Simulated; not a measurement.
This session for a scan of the energy under strain of VCo, space group Pm-3m with the program's Python interface holds a mistake.

Notebook, run cell by cell (the value of a cell's last expression is shown):

In [1]:
```python
import dft as az
import numpy as np
```

In [2]:
```python
vectors0 = np.array([
    [2.89043, 0.0, 0.0],
    [0.0, 2.89043, 0.0],
    [0.0, 0.0, 2.89043],
])
sites = [
    ("V", (0.0, 0.0, 0.0), 1.5),
    ("Co", (0.5, 0.5, 0.5), 2.5),
]
```

In [3]:
```python
def make_crystal(cell):
    crystal = az.Crystal(lattice=az.Lattice.of(cell))
    for symbol, position, moment in sites:
        crystal = crystal.atom(symbol, position, moment=moment or None)
    return crystal
```

In [4]:
```python
values = np.linspace(-0.01, 0.01, 5)
energies = []
for d in values:
    strain = np.diag([d, d, (1 + d) ** -2 - 1])
    cell = vectors0 @ (np.eye(3) + strain)
    model = make_crystal(cell).calculation()
    model = model.functional("PBEsol")
    model = model.pseudopotentials("paw")
    model = model.basis(34 * az.Ry)
    model = model.occupations("Fermi-Dirac", width=0.1)
    model = model.spin("collinear")
    model = model.charge(-1)
    model = model.scf(max_iterations=90)
    model = model.kpoints(12, 12, 12)
    summary = model.run().report
    energies.append(summary["free_energy_ev"] / len(sites))
    print(f"d = {d:+.4f}  F = {energies[-1]:.5f} eV/atom")
energies = np.array(energies)

for value, e in zip(values, energies):
    print(f"strain {value:7.3f}   E - Emin = {1000 * (e - energies.min()):9.3f} meV/atom")
np.savetxt("strain.csv", np.column_stack([values, energies]), fmt="%.6f", delimiter=",", header="strain,energy_eV_per_atom")
curvature = 2 * np.polyfit(values, energies, 3)[1]
volume = abs(np.linalg.det(vectors0)) / len(sites)
print(f"d2E/dd2 over the volume: {curvature / volume * 160.21766:.1f} GPa")
```
```text
d = -0.0100  F = -3980.10825 eV/atom
d = -0.0050  F = -3980.10685 eV/atom
d = +0.0000  F = -3980.10642 eV/atom
d = +0.0050  F = -3980.10676 eV/atom
d = +0.0100  F = -3980.10763 eV/atom
strain  -0.010   E - Emin =     0.000 meV/atom
strain  -0.005   E - Emin =     1.404 meV/atom
strain   0.000   E - Emin =     1.827 meV/atom
strain   0.005   E - Emin =     1.486 meV/atom
strain   0.010   E - Emin =     0.617 meV/atom
d2E/dd2 over the volume: -402.7 GPa
```

No error stopped it. What is wrong with the input all the same?

The fault: the net charge is wrong for this system. The change:

```diff
--- before
+++ after
@@
     model = model.spin("collinear")
-    model = model.charge(-1)
     model = model.scf(max_iterations=90)
```

Run as a notebook:

(earlier cells as before)

In [4]:
```python
values = np.linspace(-0.01, 0.01, 5)
energies = []
for d in values:
    strain = np.diag([d, d, (1 + d) ** -2 - 1])
    cell = vectors0 @ (np.eye(3) + strain)
    model = make_crystal(cell).calculation()
    model = model.functional("PBEsol")
    model = model.pseudopotentials("paw")
    model = model.basis(34 * az.Ry)
    model = model.occupations("Fermi-Dirac", width=0.1)
    model = model.spin("collinear")
    model = model.scf(max_iterations=90)
    model = model.kpoints(12, 12, 12)
    summary = model.run().report
    energies.append(summary["free_energy_ev"] / len(sites))
    print(f"d = {d:+.4f}  F = {energies[-1]:.5f} eV/atom")
energies = np.array(energies)

for value, e in zip(values, energies):
    print(f"strain {value:7.3f}   E - Emin = {1000 * (e - energies.min()):9.3f} meV/atom")
np.savetxt("strain.csv", np.column_stack([values, energies]), fmt="%.6f", delimiter=",", header="strain,energy_eV_per_atom")
curvature = 2 * np.polyfit(values, energies, 3)[1]
volume = abs(np.linalg.det(vectors0)) / len(sites)
print(f"d2E/dd2 over the volume: {curvature / volume * 160.21766:.1f} GPa")
```
```text
d = -0.0100  F = -3989.22519 eV/atom
d = -0.0050  F = -3989.22620 eV/atom
d = +0.0000  F = -3989.22656 eV/atom
d = +0.0050  F = -3989.22618 eV/atom
d = +0.0100  F = -3989.22504 eV/atom
strain  -0.010   E - Emin =     1.364 meV/atom
strain  -0.005   E - Emin =     0.355 meV/atom
strain   0.000   E - Emin =     0.000 meV/atom
strain   0.005   E - Emin =     0.376 meV/atom
strain   0.010   E - Emin =     1.522 meV/atom
d2E/dd2 over the volume: 382.3 GPa
```

File `strain.csv` afterwards:
```csv
# strain,energy_eV_per_atom
-0.010000,-3989.225194
-0.005000,-3989.226204
0.000000,-3989.226559
0.005000,-3989.226183
0.010000,-3989.225036
```

Caveats:
- Total energies depend on the potentials; only differences at equal settings carry meaning.
- The magnetic order follows from the starting moments and needn't be the lowest.
- The curvature belongs to this strain pattern and to the cell's stress; it equals a single elastic constant only for simple patterns.
- In a metal a curvature from energy changes of a few meV or less hangs on mesh and smearing, in size and even in sign.
- This cell is a computed structure, which may not be the phase found in nature.
- The ions keep their fractional positions (clamped ions).
- Hardware and time: 43 s on 1 thread of Intel(R) Xeon(R) 6975P-C (Granite Rapids) (shared host), peak memory 0.58 GiB.
